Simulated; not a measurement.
# SiP2O7: field gradients as cell or settings change, part 3 of 4

Aim: follow the field gradients at the nuclei of SiP2O7 through further changes. The cell is a COD entry. Its positions were relaxed in an earlier run. Planned: z stretched by -3 %, ions relaxed; z stretched by -2 %, ions relaxed; z stretched by -1 %, ions relaxed; z stretched by +1 %, ions relaxed.

DFT, PBE, plane-wave PAW, default files, scalar-relativistic, frozen cores. The steps go on from the part before.

## (4) Z stretched by -1 %, ions relaxed

The input, input.yaml:

```yaml
crystal:
  lattice:
    - [4.7158, 0.0, 0.0]
    - [-2.3579, 4.0840025992, 0.0]
    - [0.0, 0.0, 11.79783]
  atoms:
    - { symbol: Si, position: [0.0, 0.0, 0.0104003558] }
    - { symbol: Si, position: [0.0, 0.0, 0.5104003558] }
    - { symbol: P, position: [0.6666666667, 0.3333333333, 0.3911776184] }
    - { symbol: P, position: [0.3333333333, 0.6666666667, 0.8911776184] }
    - { symbol: P, position: [0.6666666667, 0.3333333333, 0.1296230666] }
    - { symbol: P, position: [0.3333333333, 0.6666666667, 0.6296230666] }
    - { symbol: O, position: [0.9450060969, 0.2734544979, 0.0971666319] }
    - { symbol: O, position: [0.671551599, 0.9450060969, 0.5971666319] }
    - { symbol: O, position: [0.7265455021, 0.671551599, 0.0971666319] }
    - { symbol: O, position: [0.0549939031, 0.7265455021, 0.5971666319] }
    - { symbol: O, position: [0.328448401, 0.0549939031, 0.0971666319] }
    - { symbol: O, position: [0.2734544979, 0.328448401, 0.5971666319] }
    - { symbol: O, position: [0.6666666667, 0.3333333333, 0.2604010421] }
    - { symbol: O, position: [0.3333333333, 0.6666666667, 0.7604010421] }
    - { symbol: O, position: [0.9450166157, 0.2734630851, 0.4236326738] }
    - { symbol: O, position: [0.6715535307, 0.9450166157, 0.9236326738] }
    - { symbol: O, position: [0.7265369149, 0.6715535307, 0.4236326738] }
    - { symbol: O, position: [0.0549833843, 0.7265369149, 0.9236326738] }
    - { symbol: O, position: [0.3284464693, 0.0549833843, 0.4236326738] }
    - { symbol: O, position: [0.2734630851, 0.3284464693, 0.9236326738] }
kpoints:
  mp_grid: { grid: [6, 6, 2] }
scf:
  occupations: { method: fermi_dirac, width: 0.02 }
hamiltonian:
  xc: pbe
  pseudopotentials: { kind: paw, frozen_core: stored }
output:
  forces: true
  stress: true
  populations: true
  efg: { quadrupole_moments_barn: { O: -0.02558 } }
relax:
  f_tol: 0.02
  max_steps: 60
```

Launch:

```console
dft run input.yaml --threads 4 --pin off --max-ram 8192MiB --backend cpu --events-out ev --progress --plain --runs-dir out
```

What it wrote:

```text
Warning: the atoms were moved onto the symmetric positions of the space group found under crystal.symmetry.tolerance 1.0e-5 (fractional; no operation is sought that the atoms, as they stand in a round, miss by more than twice it, and no atom is moved by as much as it), and the run uses the moved positions. Before a round's move an operation carried an atom to 4.65e-5 Å from where it should land, the largest such distance. Atom 16 (counting from 0) moved farthest, by 2.32e-5 Å; the longest move in fractions of the cell, of whichever atom, is 0.67 of the tolerance, in 1 round. To run the atoms as typed, lower crystal.symmetry.tolerance until the operations that they miss are no longer found, or set crystal.symmetry.detect: false (a key that needs symmetry detection or time reversal refuses this as the deck is read). The positions used, in the order of the run's atom list: position: [0.0, 0.0, 0.010399999999999972]; position: [0.0, 0.0, 0.5104]; position: [0.6666666666666667, 0.3333333333333333, 0.3911772759]; position: [0.3333333333333333, 0.6666666666666667, 0.8911772759]; position: [0.6666666666666667, 0.3333333333333333, 0.1296227241]; position: [0.3333333333333333, 0.6666666666666667, 0.6296227241]; position: [0.9450113563166667, 0.2734587914833333, 0.09716697904999998]; position: [0.6715525648333334, 0.9450113563166667, 0.5971669790499999]; position: [0.7265412085166667, 0.6715525648333334, 0.09716697904999998]; position: [0.05498864368333333, 0.7265412085166667, 0.5971669790499999]; position: [0.32844743516666663, 0.05498864368333333, 0.09716697904999998]; position: [0.2734587914833333, 0.32844743516666663, 0.5971669790499999]; position: [0.6666666666666667, 0.3333333333333333, 0.2604]; position: [0.3333333333333333, 0.6666666666666667, 0.7604]; position: [0.9450113563166667, 0.2734587914833333, 0.42363302095000005]; position: [0.6715525648333334, 0.9450113563166667, 0.92363302095]; position: [0.7265412085166667, 0.6715525648333334, 0.42363302095000005]; position: [0.05498864368333333, 0.7265412085166667, 0.92363302095]; position: [0.32844743516666663, 0.05498864368333333, 0.42363302095000005]; position: [0.2734587914833333, 0.32844743516666663, 0.92363302095]; The lattice was moved too: crystal.lattice keeps the space group found at crystal.symmetry.tolerance 1.0e-5 only nearly: the operation that it misses by the most changes a squared length by the fraction 1.41e-11. The run uses the lattice that is a stretch of the typed one, with no rotation, onto the one that keeps every operation to a double's rounding (on a very oblique basis the stretch itself rounds by more); the deck's lattice vector that moved farthest moved by 1.93e-11 Å. To run the lattice as typed, set crystal.symmetry.detect: false, as for the atoms. crystal.lattice made exact, in Å and degrees: [[4.715800000019251, 0.0, 0.0], [-2.3579000000096255, 4.084002599183328, 0.0], [0.0, 0.0, 11.79783]]. Pasted over the deck's crystal.lattice, beside positions in fractional coordinates, it runs the same cell (given as lengths and angles, that cell in the form's own orientation, a rigid turn of the misfit's size from the one run here, for which a checkpoint.post_process_only pass over this run's state can be refused: where this run relaxes nothing, give such a pass this deck's own crystal.lattice, as typed; behind a relaxation, as crystal.lattice, the state's own cell, identity.cell in its checkpoint.json), and a matrix so pasted ends this notice, except on a very skew basis of the lattice, where the rounding of the pasted numbers themselves can read as a misfit: the cell is then moved again, and that move is told again. The lattice as run is in this notice's lattice.as_run_ang field (Run.prep()["deck_notices"] in Python, the deck_notice line of an events file, deck_notices of dft run --dry-run=json, or deck_notices in record.json in the deck's checkpoint.write directory).
Warning: output.stress: scf.convergence.dr2_threshold = 1e-7 eV (the SCF's general default) is looser than the 2e-9 eV advised for a printed stress (1e-10 eV for each atom of the cell: 20). What an SCF threshold leaves in a stress goes as its square root, and in the free energy as the threshold itself, and one threshold admits the most on a small cell: of the crystals measured, under no hybrid functional and no lock of the moments, on runs that ended without the residual-converged pass, on stresses that held no estimate of that error, the worst erred by over 100 MPa in a component at 1e-7 eV an atom and by under 5 at 1e-10. Every solve of this run answers to scf.convergence.dr2_threshold, and the tensor of one is reported: a single SCF on the reported geometry and on this run's grids (its basis.xc_grid and basis.ecutrho_ratio typed), with scf.convergence.dr2_threshold at 2e-9 eV or tighter, prints it and tightens no other solve. Else set scf.convergence.dr2_threshold to 2e-9 eV or tighter. The threshold is an SCF's pass mark: one that does not reach it within its budget of iterations ends unconverged, or closes short of it on a stop that the run arms, and scf.convergence.dr2_threshold's page says what that costs each kind of run
Warning: RAYON_NUM_THREADS=4 ignored (pool sized by the plan → 4); use --threads N
[... 10 set-up lines as earlier in the session ...]
Crystal: 20 atoms, lattice volume = 227.218 Å³
Basis set: ecut = 420 eV, 4401 PW (Γ), exchange–correlation on 64×64×160 points (8 copies of the dense FFT grid, shifted against one another)
Bands: 76, of which v1, the nominal top of the filled ones, is band 56 counted from 1 (55 counted from 0)
[... 2 set-up lines as earlier in the session ...]
k-points: 16 of 72
[... 10 set-up lines as earlier in the session ...]
SCF iter   1: F=—  HF=-12248.928238 eV  |F-HF|=—  |Δ(HF+E_count)|=         —  Δρ=2.62e-3  dr2=5.38e-3  ethr=1.77e-3  ⟨swp⟩=7.6  Hψ=6475  notcnv=0  defer=105
preconditioner: auto → Resta (q_TF=auto, 2.425 Å⁻¹)  ε∞=3.2  [insulator: Δε(μ)=6.362 eV  Ē_g=17.571 eV  σ=0.020 eV  W_gap=1.00  n_scr=50 (ndim 8)  ℏωp=26.1 eV  f_vac=0.171  D(μ)=0.00/eV (n_scr^D=0)  ε∞_Penn≈3.2]
SCF iter   2: F=—  HF=-12248.932170 eV  |F-HF|=—  |Δ(HF+E_count)|=   3.93e-3  Δρ=1.27e-3  dr2=1.35e-3  ethr=4.80e-6  ⟨swp⟩=2.9  Hψ=2567  notcnv=0  defer=211
SCF iter   3: F=—  HF=-12248.933620 eV  |F-HF|=—  |Δ(HF+E_count)|=   1.45e-3  Δρ=3.50e-4  dr2=1.48e-4  ethr=1.20e-6  ⟨swp⟩=2.0  Hψ=1895  notcnv=0  defer=211
SCF iter   4: F=—  HF=-12248.933657 eV  |F-HF|=—  |Δ(HF+E_count)|=   3.64e-5  Δρ=8.60e-5  dr2=1.42e-5  ethr=1.32e-7  ⟨swp⟩=2.0  Hψ=1901  notcnv=0  defer=211
iter 5 did not close the SCF: its close was put off for the readings that it lacked (scf_convergence_deferred on its scf_iter line)
SCF iter   5: F=-12248.933662 eV  HF=-12248.933662 eV  |F-HF|=5.45e-7  |Δ(HF+E_count)|=   5.29e-6  Δρ=3.45e-5  dr2=2.39e-6  ethr=1.27e-8  ⟨swp⟩=2.0  Hψ=1676  notcnv=0  defer=211
SCF iter   6: F=-12248.933663 eV  HF=-12248.933663 eV  |F-HF|=1.70e-7  |Δ(HF+E_count)|=   9.65e-7  Δρ=1.35e-5  dr2=3.53e-7  ethr=2.13e-9  ⟨swp⟩=2.8  Hψ=3966  notcnv=0
SCF 1 converged in 6 iterations: F = -12248.933663 eV  dr2 = 3.53e-7
relax step   1: F+E_penalty+E_count = -12248.93366270 eV  Δ(F+E_penalty+E_count) = +0.000e0 eV  max|allowed force component| = 4.956e-1 eV/Å  Δτ_max = 0.0000 Å  (6 SCF iters, dr2 threshold 1.00e-5 eV, accepted)
[... 2 set-up lines as earlier in the session ...]
iter 1 solved again at ethr=3.03e-7 eV; its pass at ethr=3.10e-3 eV (dr2=3.40e-4 eV) is discarded
SCF iter   1: F=—  HF=-12248.938739 eV  |F-HF|=—  |Δ(HF+E_count)|=         —  Δρ=4.35e-4  dr2=3.10e-4  ethr=3.03e-7  ⟨swp⟩=3.0  Hψ=4115  notcnv=0  defer=214
preconditioner: auto → Resta (q_TF=auto, 2.425 Å⁻¹)  ε∞=3.2  [insulator: Δε(μ)=6.358 eV  Ē_g=17.565 eV  σ=0.020 eV  W_gap=1.00  n_scr=50 (ndim 8)  ℏωp=26.1 eV  f_vac=0.172  D(μ)=0.00/eV (n_scr^D=0)  ε∞_Penn≈3.2]
SCF iter   2: F=—  HF=-12248.938439 eV  |F-HF|=—  |Δ(HF+E_count)|=   3.00e-4  Δρ=2.36e-4  dr2=1.03e-4  ethr=2.76e-7  ⟨swp⟩=2.1  Hψ=1570  notcnv=0  defer=214
SCF iter   3: F=-12248.938408 eV  HF=-12248.938413 eV  |F-HF|=4.71e-6  |Δ(HF+E_count)|=   2.59e-5  Δρ=6.35e-5  dr2=7.61e-6  ethr=1.37e-8  ⟨swp⟩=3.0  Hψ=4696  notcnv=0
SCF 2 converged in 3 iterations: F = -12248.938408 eV  dr2 = 7.61e-6
relax step   2: F+E_penalty+E_count = -12248.93840819 eV  Δ(F+E_penalty+E_count) = -4.745e-3 eV  max|allowed force component| = 3.099e-1 eV/Å  Δτ_max = 0.0028 Å  (3 SCF iters, dr2 threshold 1.54e-5 eV, accepted)
SCF iter   1: F=—  HF=-12248.943096 eV  |F-HF|=—  |Δ(HF+E_count)|=         —  Δρ=9.95e-4  dr2=1.88e-3  ethr=1.43e-5  ⟨swp⟩=4.0  Hψ=2734  notcnv=0  defer=210
preconditioner: auto → Resta (q_TF=auto, 2.425 Å⁻¹)  ε∞=3.2  [insulator: Δε(μ)=6.338 eV  Ē_g=17.541 eV  σ=0.020 eV  W_gap=1.00  n_scr=50 (ndim 8)  ℏωp=26.1 eV  f_vac=0.171  D(μ)=0.00/eV (n_scr^D=0)  ε∞_Penn≈3.2]
SCF iter   2: F=—  HF=-12248.942548 eV  |F-HF|=—  |Δ(HF+E_count)|=   5.48e-4  Δρ=5.04e-4  dr2=4.98e-4  ethr=1.68e-6  ⟨swp⟩=2.6  Hψ=1984  notcnv=0  defer=210
SCF iter   3: F=—  HF=-12248.942420 eV  |F-HF|=—  |Δ(HF+E_count)|=   1.29e-4  Δρ=1.83e-4  dr2=7.98e-5  ethr=4.44e-7  ⟨swp⟩=2.2  Hψ=1805  notcnv=0  defer=210
SCF iter   4: F=-12248.942401 eV  HF=-12248.942401 eV  |F-HF|=6.81e-8  |Δ(HF+E_count)|=   1.84e-5  Δρ=4.92e-5  dr2=5.32e-6  ethr=5.36e-9  ⟨swp⟩=4.0  Hψ=5092  notcnv=0
SCF 3 converged in 4 iterations: F = -12248.942401 eV  dr2 = 5.32e-6
relax step   3: F+E_penalty+E_count = -12248.94240125 eV  Δ(F+E_penalty+E_count) = -3.993e-3 eV  max|allowed force component| = 9.725e-3 eV/Å  Δτ_max = 0.0047 Å  (4 SCF iters, dr2 threshold 6.00e-6 eV, accepted)
iter 1 solved again at ethr=4.72e-9 eV; its pass at ethr=3.10e-3 eV (dr2=5.29e-6 eV) is discarded
SCF iter   1: F=—  HF=-12248.942641 eV  |F-HF|=—  |Δ(HF+E_count)|=         —  Δρ=4.91e-5  dr2=5.30e-6  ethr=4.72e-9  ⟨swp⟩=1.4  Hψ=2955  notcnv=0  defer=210
preconditioner: auto → Resta (q_TF=auto, 2.425 Å⁻¹)  ε∞=3.2  [insulator: Δε(μ)=6.341 eV  Ē_g=17.546 eV  σ=0.020 eV  W_gap=1.00  n_scr=50 (ndim 8)  ℏωp=26.1 eV  f_vac=0.171  D(μ)=0.00/eV (n_scr^D=0)  ε∞_Penn≈3.2]
SCF iter   2: F=—  HF=-12248.942401 eV  |F-HF|=—  |Δ(HF+E_count)|=   2.39e-4  Δρ=2.69e-5  dr2=2.15e-6  ethr=4.72e-9  ⟨swp⟩=2.8  Hψ=1878  notcnv=0  defer=210
SCF iter   3: F=—  HF=-12248.942402 eV  |F-HF|=—  |Δ(HF+E_count)|=   3.57e-7  Δρ=1.26e-5  dr2=3.05e-7  ethr=1.92e-9  ⟨swp⟩=2.0  Hψ=1507  notcnv=0  defer=210
SCF iter   4: F=-12248.942402 eV  HF=-12248.942402 eV  |F-HF|=5.85e-9  |Δ(HF+E_count)|=   3.43e-8  Δρ=2.89e-6  dr2=1.83e-8  ethr=8.93e-11  ⟨swp⟩=5.0  Hψ=4253  notcnv=0
SCF 4 converged in 4 iterations: F = -12248.942402 eV  dr2 = 1.83e-8
relax step   4: F+E_penalty+E_count = -12248.94240177 eV  Δ(F+E_penalty+E_count) = -5.196e-7 eV  max|allowed force component| = 9.871e-3 eV/Å  Δτ_max = 0.0000 Å  (4 SCF iters, accepted)
NSCF: frozen V_eff on 16 k-points
the band table was solved once a step of the walk had ended and its energy, with any forces and stress, was formed, with the checks that follow a solve (7071 applications of the Hamiltonian). They found nothing against the state; the energy, forces and stress were not computed again (output.eigenvalues in the input reference)
SCF converged after 4 iterations
Free energy (F): -12248.942402 eV
Harris-Foulkes:  -12248.942402 eV  (|F-HF|=5.85e-9)
Internal energy: -12248.942402 eV  (E = F + TS)
E sigma→0 (E₀):  -12248.942402 eV
Fermi energy:    6.955634 eV
--- Per-component energies (eV) ---
[... 14 lines left out ...]
--- Forces (eV/Å), atoms counted from 1 ---
  atom   1  Si    -0.00000000     0.00000000     0.00000000
  atom   2  Si    -0.00000000    -0.00000000     0.00000000
  atom   3  P      0.00000000     0.00000000    -0.00841262
  atom   4  P      0.00000000    -0.00000000    -0.00841262
  atom   5  P      0.00000000     0.00000000     0.00841262
  atom   6  P      0.00000000    -0.00000000     0.00841262
  atom   7  O      0.00082591     0.00704265     0.00987093
  atom   8  O     -0.00568615     0.00423658     0.00987093
  atom   9  O     -0.00651207    -0.00280606     0.00987093
  atom  10  O     -0.00082591    -0.00704265     0.00987093
  atom  11  O      0.00568615    -0.00423658     0.00987093
  atom  12  O      0.00651207     0.00280606     0.00987093
  atom  13  O     -0.00000000     0.00000000     0.00000000
  atom  14  O      0.00000000    -0.00000000     0.00000000
  atom  15  O      0.00082591     0.00704265    -0.00987093
  atom  16  O     -0.00568615     0.00423658    -0.00987093
  atom  17  O     -0.00651207    -0.00280606    -0.00987093
  atom  18  O     -0.00082591    -0.00704265    -0.00987093
  atom  19  O      0.00568615    -0.00423658    -0.00987093
  atom  20  O      0.00651207     0.00280606    -0.00987093
  max |Σ_I F_I| component: 2.43e-17 eV/Å
--- Stress (GPa, compression-positive) ---
        4.266123      -0.000011      -0.000000
        0.000011       4.266123      -0.000000
       -0.000000      -0.000000      11.596972
  P = ⅓ Tr σ = 6.7097 GPa (67.097 kbar)
--- PAW observables at the nuclei: V_zz in 10²¹ V/m², potentials from the cell's mean, atoms counted from 1 ---
  atom   1  Si V_zz =    +0.304886   η = 0.0000   by run symmetry: allowed
            electrostatic potential = -1354.157864 V   contact ρ = none
  atom   2  Si V_zz =    +0.304886   η = 0.0000   by run symmetry: allowed
            electrostatic potential = -1354.157864 V   contact ρ = none
  atom   3  P  V_zz =    +4.086183   η = 0.0000   by run symmetry: allowed
            electrostatic potential = -1487.967279 V   contact ρ = none
  atom   4  P  V_zz =    +4.086183   η = 0.0000   by run symmetry: allowed
            electrostatic potential = -1487.967279 V   contact ρ = none
  atom   5  P  V_zz =    +4.086183   η = 0.0000   by run symmetry: allowed
            electrostatic potential = -1487.967279 V   contact ρ = none
  atom   6  P  V_zz =    +4.086183   η = 0.0000   by run symmetry: allowed
            electrostatic potential = -1487.967279 V   contact ρ = none
  atom   7  O  V_zz =   +12.365958   η = 0.3129   by run symmetry: allowed   C_q = -7.6486 MHz
            electrostatic potential = -620.139310 V   contact ρ = none
  atom   8  O  V_zz =   +12.365958   η = 0.3129   by run symmetry: allowed   C_q = -7.6486 MHz
            electrostatic potential = -620.139310 V   contact ρ = none
  atom   9  O  V_zz =   +12.365958   η = 0.3129   by run symmetry: allowed   C_q = -7.6486 MHz
            electrostatic potential = -620.139310 V   contact ρ = none
  atom  10  O  V_zz =   +12.365958   η = 0.3129   by run symmetry: allowed   C_q = -7.6486 MHz
            electrostatic potential = -620.139310 V   contact ρ = none
  atom  11  O  V_zz =   +12.365958   η = 0.3129   by run symmetry: allowed   C_q = -7.6486 MHz
            electrostatic potential = -620.139310 V   contact ρ = none
  atom  12  O  V_zz =   +12.365958   η = 0.3129   by run symmetry: allowed   C_q = -7.6486 MHz
            electrostatic potential = -620.139310 V   contact ρ = none
  atom  13  O  V_zz =   +16.176403   η = 0.0000   by run symmetry: allowed   C_q = -10.0055 MHz
            electrostatic potential = -619.121076 V   contact ρ = none
  atom  14  O  V_zz =   +16.176403   η = 0.0000   by run symmetry: allowed   C_q = -10.0055 MHz
            electrostatic potential = -619.121076 V   contact ρ = none
  atom  15  O  V_zz =   +12.365958   η = 0.3129   by run symmetry: allowed   C_q = -7.6486 MHz
            electrostatic potential = -620.139310 V   contact ρ = none
  atom  16  O  V_zz =   +12.365958   η = 0.3129   by run symmetry: allowed   C_q = -7.6486 MHz
            electrostatic potential = -620.139310 V   contact ρ = none
  atom  17  O  V_zz =   +12.365958   η = 0.3129   by run symmetry: allowed   C_q = -7.6486 MHz
            electrostatic potential = -620.139310 V   contact ρ = none
  atom  18  O  V_zz =   +12.365958   η = 0.3129   by run symmetry: allowed   C_q = -7.6486 MHz
            electrostatic potential = -620.139310 V   contact ρ = none
  atom  19  O  V_zz =   +12.365958   η = 0.3129   by run symmetry: allowed   C_q = -7.6486 MHz
            electrostatic potential = -620.139310 V   contact ρ = none
  atom  20  O  V_zz =   +12.365958   η = 0.3129   by run symmetry: allowed   C_q = -7.6486 MHz
            electrostatic potential = -620.139310 V   contact ρ = none
--- Band table (eV; the first three rows and the last of 16) ---
[... 4 lines left out ...]
--- Relaxed structure (4 steps of the walk, 4 accepted, 0 SCFs on fresh bases) ---
  F+E_penalty+E_count = -12248.94240177 eV   max|allowed force component| = 9.871e-3 eV/Å
  atoms:
    - { symbol: Si, position: [-6.8219894528567405e-22, -2.8953409446983645e-20, 0.010399999999999974] }
    - { symbol: Si, position: [-6.821989452855988e-22, -2.8953409446983633e-20, 0.5104000000000001] }
    - { symbol: P, position: [0.6666666666666667, 0.3333333333333333, 0.39181387982207866] }
    - { symbol: P, position: [0.3333333333333333, 0.6666666666666667, 0.8918138798220786] }
    - { symbol: P, position: [0.6666666666666667, 0.3333333333333333, 0.1289861201779215] }
    - { symbol: P, position: [0.3333333333333333, 0.6666666666666667, 0.6289861201779214] }
    - { symbol: O, position: [0.9461088674506823, 0.27438958503093647, 0.0972549071671458] }
    - { symbol: O, position: [0.671719282419746, 0.9461088674506825, 0.5972549071671458] }
    - { symbol: O, position: [0.7256104149690636, 0.671719282419746, 0.0972549071671458] }
    - { symbol: O, position: [0.053891132549317655, 0.7256104149690636, 0.5972549071671458] }
    - { symbol: O, position: [0.328280717580254, 0.05389113254931763, 0.0972549071671458] }
    - { symbol: O, position: [0.27438958503093636, 0.32828071758025396, 0.5972549071671458] }
    - { symbol: O, position: [0.6666666666666667, 0.3333333333333333, 0.2604000000000001] }
    - { symbol: O, position: [0.3333333333333333, 0.6666666666666667, 0.7604000000000001] }
    - { symbol: O, position: [0.9461088674506823, 0.27438958503093647, 0.4235450928328543] }
    - { symbol: O, position: [0.671719282419746, 0.9461088674506825, 0.9235450928328542] }
    - { symbol: O, position: [0.7256104149690636, 0.671719282419746, 0.4235450928328543] }
    - { symbol: O, position: [0.053891132549317655, 0.7256104149690636, 0.9235450928328542] }
    - { symbol: O, position: [0.328280717580254, 0.05389113254931763, 0.4235450928328543] }
    - { symbol: O, position: [0.27438958503093636, 0.32828071758025396, 0.9235450928328542] }
--- Löwdin populations: 20 sites ---
  site symbol       q [e]
     0     Si      2.3250
     1     Si      2.3250
     2      P      2.7383
     3      P      2.7383
     4      P      2.7383
     5      P      2.7383
     6      O      6.7499
     7      O      6.7499
     8      O      6.7499
     9      O      6.7499
    10      O      6.7499
    11      O      6.7499
    12      O      6.7479
    13      O      6.7479
    14      O      6.7499
    15      O      6.7499
    16      O      6.7499
    17      O      6.7499
    18      O      6.7499
    19      O      6.7499
  spilling = 0.016980 (of n_electrons = 112.000000)
```

Run time: 15 s. Hardware: 4 threads of Intel Xeon Platinum 8259CL at 2.50GHz (Skylake/Cascade Lake), shared host; peak memory 0.88 GiB.

Step by step:

```tsv
step	energy change (eV)	largest force component (eV/Å)
1	0.0000	0.496
2	-0.0047	0.310
3	-0.0087	0.010
4	-0.0087	0.010
```

Atom 6 and its like (P) moved farthest, 0.008 Å; the mean move was 0.004 Å.

At the end: gap on the mesh 6.34 eV, largest force 0.012 eV/Å, pressure 6.7 GPa.

Beside the values of step 2 (V_zz in 10²¹ V/m²):

```tsv
site	atoms	V_zz, step 2	V_zz, step 4	η, step 2	η, step 4
Si	1, 2	0.46	0.30	0.00	0.00
P	3, 4, 5, …	3.94	4.09	0.00	0.00
O7	7, 8, 9, …	12.19	12.37	0.34	0.31
O13	13, 14	15.72	16.18	0.00	0.00
```

The sizes of the gradients above 0.15 moved by 3 % in the median, 33 % at the site that moves most (small gradients counted from 0.15; Si, 0.46 to 0.30). With rigid cores the core electrons don't respond to the crystal's field.

[end of part 3 of 4]
